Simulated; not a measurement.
# YGe2Rh2: properties at the relaxed cell, part 3 of 4

The task, for YGe2Rh2: measure the bulk modulus from energies at several volumes.

DFT PBEsol, scalar-relativistic, plane waves, PAW.

## (4) Point at V/V0 = 0.94

input.yaml

```yaml
crystal:
  lattice:
    - [-1.9971389238, 1.9971389238, 5.0300281765]
    - [1.9971389238, -1.9971389238, 5.0300281765]
    - [1.9971389238, 1.9971389238, -5.0300281765]
  atoms:
    - { symbol: "Y", position: [0.0, 0.0, 0.0] }
    - { symbol: Ge, position: [0.3798225512, 0.3798225512, 0.0] }
    - { symbol: Ge, position: [0.6201774488, 0.6201774488, 0.0] }
    - { symbol: Rh, position: [0.75, 0.25, 0.5] }
    - { symbol: Rh, position: [0.25, 0.75, 0.5] }
basis:
  ecutwfc: 420
kpoints:
  mp_grid: { grid: [12, 12, 12] }
hamiltonian:
  xc: pbesol
scf:
  occupations: { method: gaussian, width: 0.1 }
output:
  forces: true
  stress: true
  eigenvalues: true
relax:
  adjacent_minimum: "off"
  f_tol: 0.01
  max_steps: 30
  cell: { stress_tol: 0.1, fix: [volume] }
```

The run is started by

```bash
$ dft run input.yaml --threads 1 --pin off --max-ram 2560MiB --backend cpu --events-out ev --progress --plain --runs-dir out
```

What it wrote:

```text
Warning: RAYON_NUM_THREADS=1 ignored (pool sized by the plan → 1); use --threads N
basis.fft_grid_basis auto: the FFT boxes are laid along the combinations [[1, 0, 1], [0, 1, 1], [0, 0, 1]] of the cell's own vectors, 3.994, 3.994 and 5.769 Å long. The dense box has 27×27×40 points. Along the cell's own vectors, as sized, it would have 40×40×40, 2.19 times as many. Of the 16 symmetry operations that the crystal satisfies within crystal.symmetry.tolerance (time reversal apart; of a slab, those that keep its plane) the dense box along the cell's own vectors carries 16, and the one as laid loses 12 of those. basis.fft_grid_basis: typed keeps the cell's own vectors: state it where this run's energies or levels are differenced outside the engine with another run's, or held beside a run that keeps those vectors.
Engine: dft, aarch64-unknown-linux-gnu
Pseudopotentials: kind: paw
Pseudopotential: Y, paw, valence charge 11, recommended cutoff 420 eV (normal), Y.paw
Pseudopotential: Ge, paw, valence charge 14, recommended cutoff 420 eV (normal), Ge.paw
Pseudopotential: Rh, paw, valence charge 17, recommended cutoff 420 eV (normal), Rh.paw
Functional definition: PBEsol
  exchange = pbesol_x
  correlation = pbesol_c
Crystal: 5 atoms, lattice volume = 80.250 Å³
Basis set: ecut = 420 eV, 1589 PW (Γ), FFT grids on a1+a3, a2+a3, a3, exchange–correlation on 54×54×80 points (8 copies of the dense FFT grid, shifted against one another)
Bands: 44, of which v1, the nominal top of the filled ones, is band 37 counted from 1 (36 counted from 0)
Symmetry: 16 space group operations
Space group: I4/mmm (ITA 139), of the structure as read, at distance tolerance 4.3e-5 Å
k-points: 163 of 1728
Non-local potential: Y, projectors of the file, l = 0: 3, l = 1: 2, l = 2: 2, l = 3: 1
Non-local potential: Ge, projectors of the file, l = 0: 2, l = 1: 2, l = 2: 3, l = 3: 1
Non-local potential: Rh, projectors of the file, l = 0: 3, l = 1: 2, l = 2: 2, l = 3: 1
PAW form: soft (Blöchl's): semilocal exchange-correlation on the pseudo side does not see the compensation charge
PAW frozen core: Y, regenerated for the run's functional, and the local potential with it (the file was generated under x = pbe(κ = 0.804, μ = 0.2195149727645171), c = pbe(β = 0.06672455060314922))
PAW frozen core: Ge, regenerated for the run's functional, and the local potential with it (the file was generated under x = pbe(κ = 0.804, μ = 0.2195149727645171), c = pbe(β = 0.06672455060314922))
PAW frozen core: Rh, regenerated for the run's functional, and the local potential with it (the file was generated under x = pbe(κ = 0.804, μ = 0.2195149727645171), c = pbe(β = 0.06672455060314922))
PAW one-centre angular grid: Y, 590 points (default); XC on 64 Gauss nodes
PAW one-centre angular grid: Ge, 590 points (default); XC on 64 Gauss nodes
PAW one-centre angular grid: Rh, 590 points (default); XC on 64 Gauss nodes
Initial density: superposition of atomic densities (neutral atoms: chi_scale 0, normalization atom), corrected by the library's trained network
Initial wavefunctions: pseudopotential atomic-orbital guess
Functional: x = pbesol(κ = 0.804, μ = 0.12345679012345678), c = pbesol(β = 0.046)
SCF iter   1: F=—  HF=-24984.095409 eV  |F-HF|=—  |Δ(HF+E_count)|=         —  Δρ=7.41e-3  dr2=5.85e-2  ethr=1.77e-3  ⟨swp⟩=5.7  Hψ=24480  notcnv=0  defer=5
preconditioner: auto → Kerker (q_TF=auto, 2.686 Å⁻¹)  [metal: Δε(μ)=0.007 eV  Ē_g=16.604 eV  σ=0.100 eV  W_gap=0.04  n_scr=32 (ndim 8)  ℏωp=30.7 eV  f_vac=0.000  D(μ)=2.27/eV (n_scr^D=14)]
SCF iter   2: F=—  HF=-24984.089012 eV  |F-HF|=—  |Δ(HF+E_count)|=   6.40e-3  Δρ=3.21e-3  dr2=1.40e-2  ethr=8.01e-5  ⟨swp⟩=1.5  Hψ=9538  notcnv=0  defer=5
SCF iter   3: F=—  HF=-24984.087148 eV  |F-HF|=—  |Δ(HF+E_count)|=   1.86e-3  Δρ=7.87e-4  dr2=1.20e-3  ethr=1.92e-5  ⟨swp⟩=2.0  Hψ=8382  notcnv=0  defer=5
SCF iter   4: F=—  HF=-24984.086931 eV  |F-HF|=—  |Δ(HF+E_count)|=   2.17e-4  Δρ=3.56e-4  dr2=3.54e-4  ethr=1.64e-6  ⟨swp⟩=2.0  Hψ=9208  notcnv=0  defer=5
SCF iter   5: F=—  HF=-24984.086830 eV  |F-HF|=—  |Δ(HF+E_count)|=   1.01e-4  Δρ=1.52e-4  dr2=3.26e-5  ethr=4.85e-7  ⟨swp⟩=2.0  Hψ=11382  notcnv=0  defer=5
SCF iter   6: F=—  HF=-24984.086839 eV  |F-HF|=—  |Δ(HF+E_count)|=   9.01e-6  Δρ=3.44e-5  dr2=7.10e-7  ethr=4.47e-8  ⟨swp⟩=2.0  Hψ=9082  notcnv=0  defer=5
SCF iter   7: F=-24984.086838 eV  HF=-24984.086838 eV  |F-HF|=5.02e-10  |Δ(HF+E_count)|=   1.46e-7  Δρ=6.54e-6  dr2=2.14e-8  ethr=1.37e-10  ⟨swp⟩=8.1  Hψ=30244  notcnv=0
SCF 1 converged in 7 iterations: F = -24984.086838 eV  dr2 = 2.14e-8
relax step   1: F+E_penalty+E_count = -24984.08683841 eV  Δ(F+E_penalty+E_count) = +0.000e0 eV  max|allowed force component| = 2.808e-1 eV/Å  Δτ_max = 0.0000 Å  P = +11.102 GPa  Ω = 80.250 Å³  fix = [volume]  reactions: volume +11.102 GPa  (7 SCF iters, dr2 threshold 1.00e-7 eV, accepted)
Initial density: handed on by an earlier stage of this run
Initial wavefunctions: those handed on with the density
iter 1 solved again at ethr=6.82e-7 eV; its pass at ethr=3.10e-3 eV (dr2=4.98e-4 eV) is discarded
SCF iter   1: F=—  HF=-24984.089689 eV  |F-HF|=—  |Δ(HF+E_count)|=         —  Δρ=1.06e-3  dr2=5.09e-4  ethr=6.82e-7  ⟨swp⟩=2.0  Hψ=29857  notcnv=0
preconditioner: auto → Kerker (q_TF=auto, 2.686 Å⁻¹)  [metal: Δε(μ)=0.005 eV  Ē_g=16.624 eV  σ=0.100 eV  W_gap=0.03  n_scr=32 (ndim 8)  ℏωp=30.7 eV  f_vac=0.000  D(μ)=2.29/eV (n_scr^D=14)]
SCF iter   2: F=—  HF=-24984.089628 eV  |F-HF|=—  |Δ(HF+E_count)|=   6.06e-5  Δρ=5.45e-4  dr2=1.85e-4  ethr=6.82e-7  ⟨swp⟩=1.0  Hψ=7172  notcnv=0
SCF iter   3: F=—  HF=-24984.089609 eV  |F-HF|=—  |Δ(HF+E_count)|=   1.92e-5  Δρ=7.47e-5  dr2=1.11e-5  ethr=2.53e-7  ⟨swp⟩=2.7  Hψ=11066  notcnv=0
SCF iter   4: F=—  HF=-24984.089607 eV  |F-HF|=—  |Δ(HF+E_count)|=   1.85e-6  Δρ=4.01e-5  dr2=1.49e-6  ethr=1.53e-8  ⟨swp⟩=2.0  Hψ=11506  notcnv=0
iter 5 did not close the SCF: its close was put off for the readings that it lacked (scf_convergence_deferred on its scf_iter line)
SCF iter   5: F=-24984.089606 eV  HF=-24984.089606 eV  |F-HF|=4.25e-8  |Δ(HF+E_count)|=   1.21e-6  Δρ=1.57e-5  dr2=1.18e-7  ethr=2.04e-9  ⟨swp⟩=2.0  Hψ=11606  notcnv=0
SCF iter   6: F=-24984.089606 eV  HF=-24984.089606 eV  |F-HF|=2.02e-8  |Δ(HF+E_count)|=   2.11e-9  Δρ=4.18e-6  dr2=2.47e-8  ethr=1.61e-10  ⟨swp⟩=2.0  Hψ=24082  notcnv=0
SCF 2 converged in 6 iterations: F = -24984.089606 eV  dr2 = 2.47e-8
relax step   2: F+E_penalty+E_count = -24984.08960562 eV  Δ(F+E_penalty+E_count) = -2.767e-3 eV  max|allowed force component| = 2.537e-2 eV/Å  Δτ_max = 0.0100 Å  P = +10.755 GPa  Ω = 80.250 Å³  energy of the carried Pulay correction = +1.038e-17 eV  fix = [volume]  reactions: volume +10.755 GPa  (6 SCF iters, dr2 threshold 5.00e-7 eV, accepted)
iter 1 solved again at ethr=3.17e-8 eV; its pass at ethr=3.10e-3 eV (dr2=2.31e-5 eV) is discarded
SCF iter   1: F=—  HF=-24984.089734 eV  |F-HF|=—  |Δ(HF+E_count)|=         —  Δρ=1.74e-4  dr2=1.50e-5  ethr=3.17e-8  ⟨swp⟩=3.0  Hψ=32281  notcnv=0
preconditioner: auto → Kerker (q_TF=auto, 2.686 Å⁻¹)  [metal: Δε(μ)=0.006 eV  Ē_g=16.626 eV  σ=0.100 eV  W_gap=0.03  n_scr=32 (ndim 8)  ℏωp=30.7 eV  f_vac=0.000  D(μ)=2.29/eV (n_scr^D=14)]
SCF iter   2: F=—  HF=-24984.089746 eV  |F-HF|=—  |Δ(HF+E_count)|=   1.15e-5  Δρ=9.52e-5  dr2=5.47e-6  ethr=2.06e-8  ⟨swp⟩=1.0  Hψ=7172  notcnv=0
iter 3 did not close the SCF: its close was put off for the readings that it lacked (scf_convergence_deferred on its scf_iter line)
SCF iter   3: F=-24984.089744 eV  HF=-24984.089744 eV  |F-HF|=8.97e-8  |Δ(HF+E_count)|=   1.33e-6  Δρ=1.30e-5  dr2=1.61e-7  ethr=7.49e-9  ⟨swp⟩=2.0  Hψ=11397  notcnv=0
iter 4 did not close the SCF: its close was put off for the readings that it lacked (scf_convergence_deferred on its scf_iter line)
SCF iter   4: F=-24984.089744 eV  HF=-24984.089744 eV  |F-HF|=2.06e-9  |Δ(HF+E_count)|=   2.93e-8  Δρ=2.67e-6  dr2=4.20e-9  ethr=2.21e-10  ⟨swp⟩=2.0  Hψ=11532  notcnv=0
iter 5 did not close the SCF: its close was put off for the readings that it lacked (scf_convergence_deferred on its scf_iter line)
SCF iter   5: F=-24984.089744 eV  HF=-24984.089744 eV  |F-HF|=9.02e-10  |Δ(HF+E_count)|=  5.02e-10  Δρ=9.31e-7  dr2=6.51e-10  ethr=5.76e-12  ⟨swp⟩=2.0  Hψ=11525  notcnv=0
SCF iter   6: F=-24984.089744 eV  HF=-24984.089744 eV  |F-HF|=2.11e-10  |Δ(HF+E_count)|=  2.22e-10  Δρ=4.09e-7  dr2=1.16e-10  ethr=1.00e-12  ⟨swp⟩=1.0  Hψ=19299  notcnv=0
SCF 3 converged in 6 iterations: F = -24984.089744 eV  dr2 = 1.16e-10
relax step   3: F+E_penalty+E_count = -24984.08974428 eV  Δ(F+E_penalty+E_count) = -1.387e-4 eV  max|allowed force component| = 4.859e-3 eV/Å  Δτ_max = 0.0005 Å  P = +10.724 GPa  Ω = 80.250 Å³  energy of the carried Pulay correction = +5.191e-17 eV  fix = [volume]  reactions: volume +10.724 GPa  (6 SCF iters, dr2 threshold 1.67e-7 eV, accepted)
Initial wavefunctions: pseudopotential atomic-orbital guess (no wavefunctions were taken with the density)
iter 1 solved again at ethr=1.75e-7 eV; its pass at ethr=3.10e-3 eV (dr2=1.27e-4 eV) is discarded
SCF iter   1: F=—  HF=-24984.089730 eV  |F-HF|=—  |Δ(HF+E_count)|=         —  Δρ=8.88e-7  dr2=3.72e-10  ethr=1.75e-7  ⟨swp⟩=3.0  Hψ=40417  notcnv=0
eigensolver tolerance schedule: the retry pair's looser diagonalisation over-reported the residual by 342426.85 of it (diagonalisation noise at an unbounded share of the residual, at the tolerance the schedule requests for it); recorded, not acted on — ethr = c·dr2/N_el stays at c = 1.0e-1
SCF iter   2: F=—  HF=-24984.089744 eV  |F-HF|=—  |Δ(HF+E_count)|=   1.41e-5  Δρ=4.31e-7  dr2=8.88e-11  ethr=1.00e-12  ⟨swp⟩=3.9  Hψ=20385  notcnv=0
iter 3 did not close the SCF: its close was put off for the readings that it lacked (scf_convergence_deferred on its scf_iter line)
SCF iter   3: F=-24984.089744 eV  HF=-24984.089744 eV  |F-HF|=7.28e-12  |Δ(HF+E_count)|=    0.00e0  Δρ=2.97e-7  dr2=4.78e-11  ethr=1.00e-12  ⟨swp⟩=1.0  Hψ=7172  notcnv=0
iter 4 did not close the SCF: its close was put off for the readings that it lacked (scf_convergence_deferred on its scf_iter line)
SCF iter   4: F=-24984.089744 eV  HF=-24984.089744 eV  |F-HF|=3.64e-12  |Δ(HF+E_count)|=  3.64e-12  Δρ=8.04e-8  dr2=3.87e-12  ethr=1.00e-12  ⟨swp⟩=1.0  Hψ=7172  notcnv=0
iter 5 did not close the SCF: its close was put off for the readings that it lacked (scf_convergence_deferred on its scf_iter line)
SCF iter   5: F=-24984.089744 eV  HF=-24984.089744 eV  |F-HF|=3.64e-12  |Δ(HF+E_count)|=    0.00e0  Δρ=4.56e-8  dr2=1.11e-12  ethr=1.00e-12  ⟨swp⟩=1.0  Hψ=7172  notcnv=0
iter 6 did not close the SCF: its close was put off for the readings that it lacked (scf_convergence_deferred on its scf_iter line)
SCF iter   6: F=-24984.089744 eV  HF=-24984.089744 eV  |F-HF|=0.00e0  |Δ(HF+E_count)|=  3.64e-12  Δρ=1.26e-8  dr2=8.81e-14  ethr=1.00e-12  ⟨swp⟩=1.0  Hψ=7172  notcnv=0
SCF iter   7: F=-24984.089744 eV  HF=-24984.089744 eV  |F-HF|=7.28e-12  |Δ(HF+E_count)|=    0.00e0  Δρ=4.55e-9  dr2=1.82e-14  ethr=1.00e-12  ⟨swp⟩=1.1  Hψ=15022  notcnv=0
SCF 4 converged in 7 iterations: F = -24984.089744 eV  dr2 = 1.82e-14
relax step   4: F+E_penalty+E_count = -24984.08974395 eV  Δ(F+E_penalty+E_count) = +3.318e-7 eV  max|allowed force component| = 4.858e-3 eV/Å  Δτ_max = 0.0000 Å  P = +10.723 GPa  Ω = 80.250 Å³  fix = [volume]  reactions: volume +10.723 GPa  stress off target by 5.52e-2 GPa on what of the cell is left free  SCF on the basis re-selected at this cell (its energy is not comparable with the rows above)  (7 SCF iters)
basis re-selected at this cell: Δ(F+E_penalty+E_count) = +3.318e-7 eV, ΔP = -0.000 GPa vs the last step (what re-selecting the basis moved, of the pressure what is left beyond the Pulay correction that the steps carried, after the strain that the cell walked since its last selection, with what the two solves' SCF thresholds leave and, on support functions, any second-order correction that the steps lacked; it is no measure of the basis error at this ecutwfc). This SCF's stress stands 5.52e-2 GPa from its target on what of the cell is left free (relax.cell.stress_tol is 1.00e-1 GPa) and its largest allowed force component is 4.86e-3 eV/Å (relax.f_tol is 1.00e-2 eV/Å): within both
SCF converged after 7 iterations
Free energy (F): -24984.089744 eV
Harris-Foulkes:  -24984.089744 eV  (|F-HF|=7.28e-12)
Internal energy: -24984.078287 eV  (E = F + TS)
E sigma→0 (E₀):  -24984.084015 eV
Entropy (-TS):   -0.011457 eV (-2.291 meV/atom)
Fermi energy:    17.075324 eV
--- Per-component energies (eV) ---
  E_band       = -455.770408
  E_kinetic    = 1692.562340
  E_local      = -8964.616693  (includes V_loc(G=0)·N_el)
  E_nonlocal   = 1608.912638
  E_hartree    = 3666.594417
  E_xc         = -771.265261
  E_vxc        = -894.748105  (∫ρ·V_xc dr)
  E_paw        = -13783.431629  (= ΣΔE_a)
  E_vpaw       = -1231.071764  (= ΣTr[D̂ρ^β])
  E_aug_tail   = 0.002333  (compensation charges beyond the density's cutoff)
  E_ewald      = -8435.373476
  E_core_change = 2.537045  (= ΣΔE_core)
  E_smearing   = -0.011457  (= −TS)
  E_closure    = 0.000000  (closes the sum)
  Σ components = -24984.089744   (vs F -24984.089744, Δ=0.00e0)
--- Forces (eV/Å), atoms counted from 1 ---
  atom   1  Y      0.00000000     0.00000000     0.00000000
  atom   2  Ge     0.00000000    -0.00000000    -0.00485758
  atom   3  Ge     0.00000000     0.00000000     0.00485758
  atom   4  Rh     0.00000000    -0.00000000     0.00000000
  atom   5  Rh    -0.00000000     0.00000000     0.00000000
  max |Σ_I F_I| component: 1.73e-18 eV/Å
--- Stress (GPa, compression-positive) ---
       10.695587       0.000000       0.000000
        0.000000      10.695587       0.000000
       -0.000000      -0.000000      10.778312
  P = ⅓ Tr σ = 10.7232 GPa (107.232 kbar)
--- Band table (eV; the first three rows and the last of 163) ---
  k-point 0: bands = ["-61.5596", "-61.5172", "-29.6560", "-29.6560", "-29.4776", "-29.4287", "-29.4287", "-29.4239", "-25.3067", "-7.5574", "-7.4682", "-7.4682", "-7.3751", "-7.3689", "-7.3670", "-7.3461", "-7.3461", "-7.3434", "-7.2814", "-5.3571", "-5.3571", "-5.3562", "5.1380", "8.3907", "10.4058", "12.1852", "12.1852", "12.3011", "13.5676", "14.6378", "14.6378", "15.0217", "15.1838", "16.0533", "16.2150", "16.2150", "16.4878", "17.2526", "19.4640", "19.4640", "19.8015", "20.7435", "21.0918", "22.9797"]
  k-point 1: bands = ["-61.5582", "-61.5187", "-29.6581", "-29.6395", "-29.4757", "-29.4463", "-29.4274", "-29.4255", "-25.3058", "-7.5573", "-7.4688", "-7.4676", "-7.3751", "-7.3686", "-7.3683", "-7.3469", "-7.3468", "-7.3437", "-7.2804", "-5.3678", "-5.3642", "-5.3551", "5.2599", "8.4210", "10.5475", "11.9569", "12.2665", "12.4549", "13.4278", "14.4375", "14.8159", "14.9707", "15.1774", "15.8291", "15.9110", "16.2296", "16.4349", "17.4815", "18.3295", "19.7425", "20.3290", "20.9067", "22.1101", "22.2097"]
  k-point 2: bands = ["-61.5543", "-61.5225", "-29.6638", "-29.5943", "-29.4941", "-29.4705", "-29.4304", "-29.4230", "-25.3033", "-7.5569", "-7.4705", "-7.4670", "-7.3750", "-7.3718", "-7.3668", "-7.3490", "-7.3486", "-7.3449", "-7.2780", "-5.3946", "-5.3835", "-5.3514", "5.5844", "8.5020", "10.8903", "11.6058", "12.4982", "12.7345", "13.2432", "13.7641", "14.8898", "15.0430", "15.0491", "15.2900", "15.5557", "16.2728", "16.3544", "17.4635", "17.7639", "20.3903", "20.5791", "21.2246", "21.3324", "22.7369"]
  k-point 162: bands = ["-61.5596", "-61.5172", "-29.6560", "-29.6560", "-29.4786", "-29.4287", "-29.4287", "-29.4238", "-25.3047", "-7.5570", "-7.4659", "-7.4659", "-7.3853", "-7.3594", "-7.3589", "-7.3509", "-7.3489", "-7.3489", "-7.2800", "-5.3801", "-5.3544", "-5.3544", "6.0244", "6.9743", "10.7536", "12.1773", "12.1773", "12.3240", "13.0268", "14.0277", "14.1950", "14.1950", "16.0541", "16.6433", "16.6433", "16.9363", "17.2525", "18.3935", "19.5904", "20.4642", "20.4642", "20.6993", "20.9026", "22.6359"]
--- Relaxed structure (3 steps of the walk, 3 accepted, 1 SCFs on fresh bases) ---
  F+E_penalty+E_count = -24984.08974395 eV   max|allowed force component| = 4.858e-3 eV/Å   (the final SCF, on the basis selected at the relaxed cell)
  cell:  # Å, volume = 80.2504 Å³
    - [-1.9967656574430082, 1.9967656574430082, 5.031908933789122]
    - [1.9967656574430082, -1.9967656574430082, 5.031908933789122]
    - [1.9967656574430082, 1.9967656574430082, -5.031908933789122]
  atoms:
    - { symbol: Y, position: [-1.0346205319970181e-19, -1.034620531997018e-19, 3.917649546475254e-36] }
    - { symbol: Ge, position: [0.38086757065199994, 0.38086757065199994, -6.897624380917186e-35] }
    - { symbol: Ge, position: [0.6191324293480001, 0.6191324293480001, -9.242588478165426e-35] }
    - { symbol: Rh, position: [0.7500000000000001, 0.24999999999999997, 0.5000000000000001] }
    - { symbol: Rh, position: [0.24999999999999997, 0.7500000000000001, 0.5000000000000001] }
```

It took 2.2 min on 1 thread of Arm Neoverse V2, shared host; peak memory 0.68 GiB.

Relaxation path:

```
step  E - E(step 1) (eV/cell)  largest force component (eV/Å)  pressure (GPa)  volume (Å³)
   1                   0.0000                          0.2808           11.10        80.25
   2                  -0.0028                          0.0254           10.75        80.25
   3                  -0.0029                          0.0049           10.72        80.25
   4                  -0.0029                          0.0049           10.72        80.25
```

Step 1 is the start. Step 4 repeats the geometry before it on a plane-wave basis chosen anew for that cell, so its energy need not be comparable with the rows above.

Lengths and angles in the start's conventional setting:

|  | before | after | change |
| --- | --- | --- | --- |
| a (Å) | 3.994 | 3.994 | 0.0 % |
| b (Å) | 3.994 | 3.994 | 0.0 % |
| c (Å) | 10.060 | 10.064 | 0.0 % |
| volume (Å³/atom) | 16.05 | 16.05 | 0.0 % |
| shortest distance (Å) | 2.386 | 2.392 | +0.2 % |
| space group (0.01 Å) | I4/mmm | I4/mmm | same |

Forces and stress were held to the start's 16 operations: a distortion of lower symmetry was not tested.

[end of part 3 of 4]
